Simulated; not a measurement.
# RbTe: a trial structure relaxed

Aim: relax RbTe from this start, structure listed in a database for this formula (Pbam, No. 55), and see where it ends.

Method: DFT PBE, scalar-relativistic, plane waves, PAW.

## Step 1: Starting point

The structure is orthorhombic, space group Pbam (No. 55). The conventional cell has a = 5.883 Å, b = 11.191 Å, c = 4.897 Å, α = 90.00°, β = 90.00°, γ = 90.00°. Rb (site symmetry m) is surrounded by 3 Rb at 3.62 to 3.92 Å and 8 Te at 3.70 to 3.99 Å. Around Te (site symmetry m) lie 1 Te at 2.84 Å and 8 Rb at 3.70 to 3.99 Å.

Structure file:

```cif
data_structure
_symmetry_space_group_name_H-M 'P 1'
_symmetry_Int_Tables_number 1
_cell_length_a 5.8833
_cell_length_b 11.1908
_cell_length_c 4.8974
_cell_angle_alpha 90.000
_cell_angle_beta 90.000
_cell_angle_gamma 90.000
_cell_volume 322.44
loop_
_atom_site_label
_atom_site_type_symbol
_atom_site_fract_x
_atom_site_fract_y
_atom_site_fract_z
_atom_site_occupancy
Rb1 Rb 0.67151 0.86596 0.50000 1
Rb2 Rb 0.32849 0.13404 0.50000 1
Rb3 Rb 0.17151 0.63404 0.50000 1
Rb4 Rb 0.82849 0.36596 0.50000 1
Te1 Te 0.14027 0.89686 0.00000 1
Te2 Te 0.85973 0.10314 0.00000 1
Te3 Te 0.64027 0.60314 0.00000 1
Te4 Te 0.35973 0.39686 0.00000 1
```

## Step 2: Probe: one point at the start

File input.yaml:

```yaml
crystal:
  lattice:
    - [5.88326355, 0.0, 0.0]
    - [0.0, 11.19079497, 0.0]
    - [0.0, 0.0, 4.89739134]
  atoms:
    - { symbol: Rb, position: [0.6715056, 0.86596194, 0.5] }
    - { symbol: Rb, position: [0.3284944, 0.13403806, 0.5] }
    - { symbol: Rb, position: [0.1715056, 0.63403806, 0.5] }
    - { symbol: Rb, position: [0.8284944, 0.36596194, 0.5] }
    - { symbol: Te, position: [0.14027223, 0.89685779, 0.0] }
    - { symbol: Te, position: [0.85972777, 0.10314221, 0.0] }
    - { symbol: Te, position: [0.64027223, 0.60314221, 0.0] }
    - { symbol: Te, position: [0.35972777, 0.39685779, 0.0] }
basis:
  ecutwfc: 420
kpoints:
  mp_grid: { grid: [4, 2, 4] }
hamiltonian:
  xc: pbe
scf:
  occupations: { method: gaussian, width: 0.1 }
  lower_state_search: "off"
output:
  forces: true
  stress: true
  eigenvalues: true
```

Started as:

```bash
> dft run input.yaml --threads 1 --pin off --max-ram 2560MiB --backend cpu --events-out ev --progress --plain --runs-dir out
```

Standard output (excerpt; [...] marks lines left out):

```text
[...]
SCF converged after 7 iterations
Free energy (F): -40995.797217 eV
[...]
E sigma→0 (E₀):  -40995.797217 eV
Fermi energy:    6.226312 eV
[...]
--- Forces (eV/Å), atoms counted from 1 ---
  atom   1  Rb     0.01289061    -0.00813442     0.00000000
  atom   2  Rb    -0.01289061     0.00813442    -0.00000000
  atom   3  Rb     0.01289061     0.00813442     0.00000000
  atom   4  Rb    -0.01289061    -0.00813442    -0.00000000
  atom   5  Te     0.06600215    -0.07971878    -0.00000000
  atom   6  Te    -0.06600215     0.07971878     0.00000000
  atom   7  Te     0.06600215     0.07971878    -0.00000000
  atom   8  Te    -0.06600215    -0.07971878     0.00000000
[...]
--- Stress (GPa, compression-positive) ---
        0.476944      -0.000000       0.000000
       -0.000000       0.590695       0.000000
        0.000000       0.000000       0.423925
  P = ⅓ Tr σ = 0.4972 GPa (4.972 kbar)
--- Band table (eV; the first three rows and the last of 18) ---
[...]
```

Wall time 22 s (1 thread of Intel Xeon Platinum 8488C (Sapphire Rapids), shared host); peak memory 0.66 GiB.

Read-out: pressure 0.5 GPa, largest force 0.10 eV/Å, gap on this mesh 0.90 eV. The gap decides the next run's mesh: 6×4×6 points and a smearing of 0.02 eV.

## Step 3: Relaxing cell and atoms

Changes to input.yaml since step 2:

```diff
@@ -17,3 +17,3 @@
 kpoints:
-  mp_grid: { grid: [4, 2, 4] }
+  mp_grid: { grid: [6, 4, 6] }
 hamiltonian:
@@ -21,4 +21,3 @@
 scf:
-  occupations: { method: gaussian, width: 0.1 }
-  lower_state_search: "off"
+  occupations: { method: gaussian, width: 0.02 }
 output:
@@ -27 +26,6 @@
   eigenvalues: true
+relax:
+  adjacent_minimum: "off"
+  f_tol: 0.01
+  max_steps: 80
+  cell: { stress_tol: 0.05 }
```

Started as:

```bash
> dft run input.yaml --threads 1 --pin off --max-ram 2560MiB --backend cpu --events-out ev --progress --plain --runs-dir out
```

Standard output:

```text
Warning: RAYON_NUM_THREADS=1 ignored (pool sized by the plan → 1); use --threads N
Engine: dft, x86_64-unknown-linux-gnu
Pseudopotentials: kind: paw
Pseudopotential: Rb, paw, valence charge 9, recommended cutoff 420 eV (normal), Rb.paw
Pseudopotential: Te, paw, valence charge 16, recommended cutoff 420 eV (normal), Te.paw
Functional definition: PBE
  parameter kappa = 0.804
  parameter beta = 0.06672455060314922
  exchange = pbe_x(kappa = kappa, mu = beta*pi^2/3)
  correlation = pbe_c(beta = beta)
Crystal: 8 atoms, lattice volume = 322.436 Å³
Basis set: ecut = 420 eV, 6295 PW (Γ), exchange–correlation on 80×150×72 points (8 copies of the dense FFT grid, shifted against one another)
Bands: 60, of which v1, the nominal top of the filled ones, is band 50 counted from 1 (49 counted from 0)
Symmetry: 8 space group operations
Space group: Pbam (ITA 55), of the structure as read, at distance tolerance 6.9e-5 Å
k-points: 48 of 144
Non-local potential: Rb, projectors of the file, l = 0: 3, l = 1: 2, l = 2: 2
Non-local potential: Te, projectors of the file, l = 0: 2, l = 1: 2, l = 2: 2, l = 3: 2
PAW form: soft (Blöchl's): semilocal exchange-correlation on the pseudo side does not see the compensation charge
PAW one-centre angular grid: Rb, 110 points (default); XC on 64 Gauss nodes
PAW one-centre angular grid: Te, 590 points (default); XC on 64 Gauss nodes
Initial density: superposition of atomic densities (neutral atoms: chi_scale 0, normalization atom), corrected by the library's trained network
Initial wavefunctions: pseudopotential atomic-orbital guess
Functional: x = pbe(κ = 0.804, μ = 0.2195149727645171), c = pbe(β = 0.06672455060314922)
SCF iter   1: F=—  HF=-40995.804551 eV  |F-HF|=—  |Δ(HF+E_count)|=         —  Δρ=8.81e-4  dr2=2.24e-3  ethr=1.77e-3  ⟨swp⟩=10.3  Hψ=12609  notcnv=0  defer=4
preconditioner: auto → Resta (q_TF=auto, 2.245 Å⁻¹)  ε∞=2.8  [insulator: Δε(μ)=0.866 eV  Ē_g=11.073 eV  σ=0.020 eV  W_gap=1.00  n_scr=60 (ndim 8)  ℏωp=14.9 eV  f_vac=0.011  D(μ)=0.00/eV (n_scr^D=0)  ε∞_Penn≈2.8]
SCF iter   2: F=—  HF=-40995.803120 eV  |F-HF|=—  |Δ(HF+E_count)|=   1.43e-3  Δρ=5.55e-4  dr2=1.11e-3  ethr=2.24e-6  ⟨swp⟩=3.1  Hψ=7306  notcnv=0  defer=210
SCF iter   3: F=—  HF=-40995.803444 eV  |F-HF|=—  |Δ(HF+E_count)|=   3.24e-4  Δρ=2.49e-4  dr2=2.12e-4  ethr=1.11e-6  ⟨swp⟩=2.9  Hψ=5004  notcnv=0  defer=210
SCF iter   4: F=—  HF=-40995.803659 eV  |F-HF|=—  |Δ(HF+E_count)|=   2.15e-4  Δρ=6.95e-5  dr2=1.72e-5  ethr=2.12e-7  ⟨swp⟩=2.0  Hψ=3894  notcnv=0  defer=210
SCF iter   5: F=—  HF=-40995.803598 eV  |F-HF|=—  |Δ(HF+E_count)|=   6.11e-5  Δρ=3.75e-5  dr2=6.27e-6  ethr=1.72e-8  ⟨swp⟩=2.9  Hψ=4896  notcnv=0  defer=210
SCF iter   6: F=—  HF=-40995.803598 eV  |F-HF|=—  |Δ(HF+E_count)|=   3.85e-7  Δρ=1.31e-5  dr2=4.45e-7  ethr=6.27e-9  ⟨swp⟩=2.0  Hψ=5058  notcnv=0  defer=210
SCF iter   7: F=-40995.803597 eV  HF=-40995.803597 eV  |F-HF|=1.74e-8  |Δ(HF+E_count)|=   1.90e-7  Δρ=3.27e-6  dr2=3.23e-8  ethr=1.00e-10  ⟨swp⟩=13.0  Hψ=14759  notcnv=0
SCF 1 converged in 7 iterations: F = -40995.803597 eV  dr2 = 3.23e-8
relax step   1: F+E_penalty+E_count = -40995.80359731 eV  Δ(F+E_penalty+E_count) = +0.000e0 eV  max|allowed force component| = 8.121e-2 eV/Å  Δτ_max = 0.0000 Å  P = +0.489 GPa  Ω = 322.436 Å³  (7 SCF iters, dr2 threshold 1.00e-7 eV, accepted)
Crystal: 8 atoms, lattice volume = 326.828 Å³
Basis set: ecut = 420 eV, 6395 PW (Γ), exchange–correlation on 80×150×72 points (8 copies of the dense FFT grid, shifted against one another)
Initial density: handed on by an earlier stage of this run
Initial wavefunctions: those handed on with the density
iter 1 solved again at ethr=2.46e-6 eV; its pass at ethr=3.10e-3 eV (dr2=2.46e-3 eV) is discarded
SCF iter   1: F=—  HF=-40995.814900 eV  |F-HF|=—  |Δ(HF+E_count)|=         —  Δρ=5.32e-4  dr2=2.39e-3  ethr=2.46e-6  ⟨swp⟩=3.5  Hψ=12352  notcnv=0
preconditioner: auto → Resta (q_TF=auto, 2.240 Å⁻¹)  ε∞=2.8  [insulator: Δε(μ)=0.855 eV  Ē_g=11.045 eV  σ=0.020 eV  W_gap=1.00  n_scr=62 (ndim 8)  ℏωp=14.8 eV  f_vac=0.013  D(μ)=0.00/eV (n_scr^D=0)  ε∞_Penn≈2.8]
SCF iter   2: F=—  HF=-40995.814212 eV  |F-HF|=—  |Δ(HF+E_count)|=   6.88e-4  Δρ=2.19e-4  dr2=3.12e-4  ethr=2.39e-6  ⟨swp⟩=2.9  Hψ=5116  notcnv=0
SCF iter   3: F=—  HF=-40995.814028 eV  |F-HF|=—  |Δ(HF+E_count)|=   1.84e-4  Δρ=6.72e-5  dr2=2.28e-5  ethr=3.12e-7  ⟨swp⟩=2.2  Hψ=3898  notcnv=0
SCF iter   4: F=—  HF=-40995.814029 eV  |F-HF|=—  |Δ(HF+E_count)|=   1.38e-6  Δρ=1.96e-5  dr2=2.35e-6  ethr=2.28e-8  ⟨swp⟩=2.1  Hψ=3956  notcnv=0
SCF iter   5: F=-40995.814030 eV  HF=-40995.814030 eV  |F-HF|=2.96e-8  |Δ(HF+E_count)|=   7.55e-7  Δρ=5.94e-6  dr2=1.66e-7  ethr=8.00e-10  ⟨swp⟩=9.7  Hψ=14766  notcnv=0
SCF 2 converged in 5 iterations: F = -40995.814030 eV  dr2 = 1.66e-7
relax step   2: F+E_penalty+E_count = -40995.81403012 eV  Δ(F+E_penalty+E_count) = -1.043e-2 eV  max|allowed force component| = 1.699e-2 eV/Å  Δτ_max = 0.0088 Å  P = +0.211 GPa  Ω = 326.828 Å³  energy of the carried Pulay correction = -2.584e-4 eV  (5 SCF iters, dr2 threshold 8.00e-7 eV, accepted)
Crystal: 8 atoms, lattice volume = 331.731 Å³
Basis set: ecut = 420 eV, 6451 PW (Γ), exchange–correlation on 80×150×72 points (8 copies of the dense FFT grid, shifted against one another)
iter 1 solved again at ethr=4.51e-6 eV; its pass at ethr=3.10e-3 eV (dr2=4.51e-3 eV) is discarded
SCF iter   1: F=—  HF=-40995.819824 eV  |F-HF|=—  |Δ(HF+E_count)|=         —  Δρ=7.12e-4  dr2=4.70e-3  ethr=4.51e-6  ⟨swp⟩=3.5  Hψ=13758  notcnv=0
preconditioner: auto → Resta (q_TF=auto, 2.234 Å⁻¹)  ε∞=2.8  [insulator: Δε(μ)=0.849 eV  Ē_g=11.021 eV  σ=0.020 eV  W_gap=1.00  n_scr=62 (ndim 8)  ℏωp=14.7 eV  f_vac=0.015  D(μ)=0.00/eV (n_scr^D=0)  ε∞_Penn≈2.8]
SCF iter   2: F=—  HF=-40995.818457 eV  |F-HF|=—  |Δ(HF+E_count)|=   1.37e-3  Δρ=2.85e-4  dr2=6.27e-4  ethr=4.51e-6  ⟨swp⟩=2.6  Hψ=3986  notcnv=0
SCF iter   3: F=—  HF=-40995.818250 eV  |F-HF|=—  |Δ(HF+E_count)|=   2.07e-4  Δρ=8.46e-5  dr2=3.88e-5  ethr=6.27e-7  ⟨swp⟩=2.0  Hψ=4109  notcnv=0
SCF iter   4: F=—  HF=-40995.818143 eV  |F-HF|=—  |Δ(HF+E_count)|=   1.06e-4  Δρ=2.80e-5  dr2=4.68e-6  ethr=3.88e-8  ⟨swp⟩=2.7  Hψ=4955  notcnv=0
SCF iter   5: F=—  HF=-40995.818144 eV  |F-HF|=—  |Δ(HF+E_count)|=   6.09e-7  Δρ=6.76e-6  dr2=2.35e-7  ethr=4.68e-9  ⟨swp⟩=2.9  Hψ=5422  notcnv=0
SCF iter   6: F=-40995.818144 eV  HF=-40995.818144 eV  |F-HF|=4.26e-9  |Δ(HF+E_count)|=   2.05e-7  Δρ=2.34e-6  dr2=2.22e-8  ethr=1.36e-10  ⟨swp⟩=8.9  Hψ=13665  notcnv=0
SCF 3 converged in 6 iterations: F = -40995.818144 eV  dr2 = 2.22e-8
relax step   3: F+E_penalty+E_count = -40995.81814418 eV  Δ(F+E_penalty+E_count) = -4.114e-3 eV  max|allowed force component| = 1.060e-2 eV/Å  Δτ_max = 0.0195 Å  P = +0.014 GPa  Ω = 331.731 Å³  energy of the carried Pulay correction = -5.427e-4 eV  (6 SCF iters, dr2 threshold 1.36e-7 eV, accepted)
[... 12 lines left out ...]
relax step   4: F+E_penalty+E_count = -40995.81613025 eV  Δ(F+E_penalty+E_count) = +2.014e-3 eV  max|allowed force component| = 2.274e-2 eV/Å  Δτ_max = 0.0184 Å  P = -0.003 GPa  Ω = 333.592 Å³  energy of the carried Pulay correction = -6.496e-4 eV  (7 SCF iters, dr2 threshold 7.15e-9 eV, rejected (line search))
[... 14 lines left out ...]
relax step   5: F+E_penalty+E_count = -40995.81859089 eV  Δ(F+E_penalty+E_count) = -4.467e-4 eV  max|allowed force component| = 5.609e-3 eV/Å  Δτ_max = 0.0102 Å  P = -0.004 GPa  Ω = 333.027 Å³  energy of the carried Pulay correction = -6.172e-4 eV  (9 SCF iters, accepted)
[... 12 lines left out ...]
relax step   6: F+E_penalty+E_count = -40995.81863483 eV  Δ(F+E_penalty+E_count) = -4.394e-5 eV  max|allowed force component| = 1.811e-3 eV/Å  Δτ_max = 0.0014 Å  P = -0.005 GPa  Ω = 333.200 Å³  energy of the carried Pulay correction = -6.272e-4 eV  (7 SCF iters, accepted)
Basis set: ecut = 420 eV, 6471 PW (Γ), exchange–correlation on 80×160×72 points (8 copies of the dense FFT grid, shifted against one another)
Initial wavefunctions: pseudopotential atomic-orbital guess (no wavefunctions were taken with the density)
iter 1 solved again at ethr=6.30e-7 eV; its pass at ethr=3.10e-3 eV (dr2=6.30e-4 eV) is discarded
SCF iter   1: F=—  HF=-40995.816078 eV  |F-HF|=—  |Δ(HF+E_count)|=         —  Δρ=1.68e-4  dr2=2.33e-6  ethr=6.30e-7  ⟨swp⟩=4.7  Hψ=21623  notcnv=0  defer=1
SCF iter   2: F=—  HF=-40995.818432 eV  |F-HF|=—  |Δ(HF+E_count)|=   2.35e-3  Δρ=8.46e-5  dr2=5.31e-7  ethr=2.33e-9  ⟨swp⟩=2.5  Hψ=5726  notcnv=0
SCF iter   3: F=—  HF=-40995.819247 eV  |F-HF|=—  |Δ(HF+E_count)|=   8.15e-4  Δρ=9.65e-6  dr2=1.24e-8  ethr=5.31e-10  ⟨swp⟩=2.0  Hψ=4135  notcnv=0
SCF iter   4: F=—  HF=-40995.819258 eV  |F-HF|=—  |Δ(HF+E_count)|=   1.05e-5  Δρ=5.08e-7  dr2=7.87e-10  ethr=1.24e-11  ⟨swp⟩=2.8  Hψ=5264  notcnv=0
SCF iter   5: F=—  HF=-40995.819258 eV  |F-HF|=—  |Δ(HF+E_count)|=   7.44e-9  Δρ=1.86e-7  dr2=1.38e-10  ethr=1.00e-12  ⟨swp⟩=8.6  Hψ=13579  notcnv=0
SCF iter   6: F=-40995.819258 eV  HF=-40995.819258 eV  |F-HF|=2.18e-11  |Δ(HF+E_count)|=   1.36e-9  Δρ=3.82e-8  dr2=8.50e-12  ethr=1.00e-12  ⟨swp⟩=5.0  Hψ=9471  notcnv=0
SCF 7 converged in 6 iterations: F = -40995.819258 eV  dr2 = 8.50e-12
relax step   7: F+E_penalty+E_count = -40995.81925766 eV  Δ(F+E_penalty+E_count) = -6.228e-4 eV  max|allowed force component| = 1.771e-3 eV/Å  Δτ_max = 0.0000 Å  P = -0.006 GPa  Ω = 333.200 Å³  stress off target by 1.89e-2 GPa  SCF on the basis re-selected at this cell (its energy is not comparable with the rows above)  (6 SCF iters)
basis re-selected at this cell: Δ(F+E_penalty+E_count) = -6.228e-4 eV, ΔP = -0.001 GPa vs the last step (what re-selecting the basis moved, of the pressure what is left beyond the Pulay correction that the steps carried, after the strain that the cell walked since its last selection, with what the two solves' SCF thresholds leave and, on support functions, any second-order correction that the steps lacked; it is no measure of the basis error at this ecutwfc). The dense FFT grid was sized anew with the basis: this SCF ran on 40×80×36 points, the steps before it on 40×75×36, so part of this shift can come from that change (see relax.cell in the input reference). This SCF's stress stands 1.89e-2 GPa from its target on what of the cell is left free (relax.cell.stress_tol is 5.00e-2 GPa) and its largest allowed force component is 1.77e-3 eV/Å (relax.f_tol is 1.00e-2 eV/Å): within both
SCF converged after 6 iterations
Free energy (F): -40995.819258 eV
Harris-Foulkes:  -40995.819258 eV  (|F-HF|=2.18e-11)
Internal energy: -40995.819258 eV  (E = F + TS)
E sigma→0 (E₀):  -40995.819258 eV
Fermi energy:    5.875294 eV
--- Per-component energies (eV) ---
  E_band       = -1500.751188
  E_kinetic    = 1492.995240
  E_local      = -8564.215730  (includes V_loc(G=0)·N_el)
  E_nonlocal   = -547.877961
  E_hartree    = 4377.125850
  E_xc         = -1020.429604
  E_vxc        = -965.354356  (∫ρ·V_xc dr)
  E_paw        = -29122.848581  (= ΣΔE_a)
  E_vpaw       = -1670.549442  (= ΣTr[D̂ρ^β])
  E_aug_tail   = -0.000754  (compensation charges beyond the density's cutoff)
  E_ewald      = -7610.567718
  E_smearing   = -0.000000  (= −TS)
  E_closure    = -0.000000  (closes the sum)
  Σ components = -40995.819258   (vs F -40995.819258, Δ=0.00e0)
--- Forces (eV/Å), atoms counted from 1 ---
  atom   1  Rb     0.00050378    -0.00101661     0.00000000
  atom   2  Rb    -0.00050378     0.00101661    -0.00000000
  atom   3  Rb     0.00050378     0.00101661     0.00000000
  atom   4  Rb    -0.00050378    -0.00101661    -0.00000000
  atom   5  Te     0.00177052     0.00147603    -0.00000000
  atom   6  Te    -0.00177052    -0.00147603     0.00000000
  atom   7  Te     0.00177052    -0.00147603    -0.00000000
  atom   8  Te    -0.00177052     0.00147603     0.00000000
  max |Σ_I F_I| component: 6.51e-19 eV/Å
--- Stress (GPa, compression-positive) ---
        0.000478       0.000000       0.000000
        0.000000      -0.018863       0.000000
        0.000000       0.000000       0.000839
  P = ⅓ Tr σ = -0.0058 GPa (-0.058 kbar)
--- Band table (eV; the first three rows and the last of 48) ---
  k-point 0: bands = ["-30.8040", "-30.8037", "-30.6998", "-30.6994", "-30.6901", "-30.6899", "-30.6798", "-30.6797", "-30.6598", "-30.6596", "-30.6494", "-30.6494", "-30.4368", "-30.4368", "-30.4339", "-30.4339", "-30.4337", "-30.4337", "-30.4307", "-30.4307", "-21.7616", "-21.7325", "-21.7277", "-21.6988", "-6.2008", "-6.1445", "-6.1222", "-5.9543", "-5.9519", "-5.9311", "-5.8417", "-5.7768", "-5.7759", "-5.7189", "-5.6976", "-5.6702", "-5.5237", "-5.2020", "-3.8546", "-3.7234", "2.2409", "2.6158", "3.4882", "3.7318", "3.9211", "3.9547", "4.3959", "4.7960", "5.0950", "5.4535", "6.4511", "6.9470", "7.5515", "8.5540", "8.6127", "8.6139", "8.8677", "9.1734", "9.1971", "10.0059"]
  k-point 1: bands = ["-30.8040", "-30.8037", "-30.6997", "-30.6994", "-30.6901", "-30.6899", "-30.6798", "-30.6798", "-30.6598", "-30.6596", "-30.6495", "-30.6494", "-30.4368", "-30.4368", "-30.4339", "-30.4339", "-30.4336", "-30.4336", "-30.4307", "-30.4307", "-21.7610", "-21.7320", "-21.7272", "-21.6984", "-6.1740", "-6.1405", "-6.1195", "-6.1153", "-5.9472", "-5.9206", "-5.8057", "-5.8048", "-5.7965", "-5.7350", "-5.6928", "-5.6681", "-5.3775", "-5.2110", "-3.8408", "-3.7018", "2.2281", "2.6219", "3.5300", "3.5588", "3.6754", "3.6909", "4.4130", "4.7394", "4.8014", "5.0515", "6.4593", "6.9251", "8.1740", "8.7473", "8.8602", "8.8841", "9.4359", "9.7069", "9.8624", "10.1790"]
  k-point 2: bands = ["-30.8040", "-30.8037", "-30.6997", "-30.6994", "-30.6901", "-30.6899", "-30.6798", "-30.6798", "-30.6598", "-30.6596", "-30.6495", "-30.6494", "-30.4368", "-30.4368", "-30.4340", "-30.4339", "-30.4336", "-30.4336", "-30.4306", "-30.4306", "-21.7599", "-21.7310", "-21.7262", "-21.6976", "-6.3002", "-6.1311", "-6.1285", "-6.0938", "-5.9375", "-5.9017", "-5.8563", "-5.8523", "-5.7719", "-5.7670", "-5.6856", "-5.6638", "-5.2396", "-5.1680", "-3.8148", "-3.6575", "2.2153", "2.6268", "2.8848", "3.2814", "3.6087", "3.7041", "4.3321", "4.4490", "4.4560", "4.6290", "6.5001", "6.8757", "8.9604", "9.2714", "9.5416", "9.6390", "10.0566", "10.2057", "10.4377", "10.5342"]
  k-point 47: bands = ["-30.8038", "-30.8038", "-30.6996", "-30.6996", "-30.6900", "-30.6900", "-30.6798", "-30.6798", "-30.6597", "-30.6597", "-30.6495", "-30.6495", "-30.4368", "-30.4368", "-30.4339", "-30.4339", "-30.4335", "-30.4335", "-30.4307", "-30.4307", "-21.7436", "-21.7436", "-21.7124", "-21.7124", "-6.1497", "-6.1497", "-6.0519", "-6.0519", "-5.9725", "-5.9725", "-5.9007", "-5.9007", "-5.7569", "-5.7569", "-5.6572", "-5.6572", "-5.2964", "-5.2964", "-3.7818", "-3.7818", "2.4595", "2.4595", "3.1587", "3.1587", "3.3818", "3.3818", "4.3263", "4.3263", "5.1928", "5.1928", "6.7249", "6.7249", "8.6033", "8.6033", "8.9608", "8.9608", "10.1266", "10.1266", "10.4853", "10.4853"]
--- Relaxed structure (6 steps of the walk, 5 accepted, 1 SCFs on fresh bases) ---
  F+E_penalty+E_count = -40995.81925766 eV   max|allowed force component| = 1.771e-3 eV/Å   (the final SCF, on the basis selected at the relaxed cell)
  cell:  # Å, volume = 333.2005 Å³
    - [5.968111566326944, 0.0, -1.1566682435933192e-32]
    - [0.0, 11.294378707682, -2.2885444396018822e-33]
    - [-9.628426452911382e-33, -1.0015282872894427e-33, 4.943178868922571]
  atoms:
    - { symbol: Rb, position: [0.6781779334248822, 0.8662363139573397, 0.5] }
    - { symbol: Rb, position: [0.32182206657511797, 0.13376368604266042, 0.5] }
    - { symbol: Rb, position: [0.17817793342488214, 0.6337636860426604, 0.5] }
    - { symbol: Rb, position: [0.8218220665751178, 0.3662363139573396, 0.5] }
    - { symbol: Te, position: [0.14104398469638463, 0.8977162760846568, 8.633204470520427e-35] }
    - { symbol: Te, position: [0.8589560153036152, 0.10228372391534349, -1.0538039620599674e-34] }
    - { symbol: Te, position: [0.6410439846963847, 0.6022837239153435, 1.3548908083628186e-34] }
    - { symbol: Te, position: [0.3589560153036153, 0.39771627608465654, -3.4102693815934685e-35] }
```

It took 7.5 min on 1 thread of Intel Xeon Platinum 8488C (Sapphire Rapids), shared host; peak memory 0.96 GiB.

The steps of the relaxation:

```csv
step,energy from step 1 (eV/cell),largest force component (eV/Å),pressure (GPa),volume (Å³)
1,0.0000,0.0812,0.49,322.44
2,-0.0104,0.0170,0.21,326.83
3,-0.0145,0.0106,0.01,331.73
4,-0.0125,0.0227,0.00,333.59
5,-0.0150,0.0056,0.00,333.03
6,-0.0150,0.0018,-0.01,333.20
7,-0.0157,0.0018,-0.01,333.20
```

Step 1 is the start. Step 7 repeats the geometry before it on a plane-wave basis chosen anew for that cell, so its energy need not be comparable with the rows above. Step 4 was tried and not accepted.

|  | before | after | change |
| --- | --- | --- | --- |
| a (Å) | 5.883 | 5.968 | +1.4 % |
| b (Å) | 11.191 | 11.294 | +0.9 % |
| c (Å) | 4.897 | 4.943 | +0.9 % |
| volume (Å³/atom) | 40.30 | 41.65 | +3.3 % |
| shortest distance (Å) | 2.838 | 2.859 | +0.7 % |
| space group (0.01 Å) | Pbam | Pbam | same |

The run keeps the 8 symmetry operations of the start, so it could not have lowered the symmetry.

(Continued in part 2 of 2.)
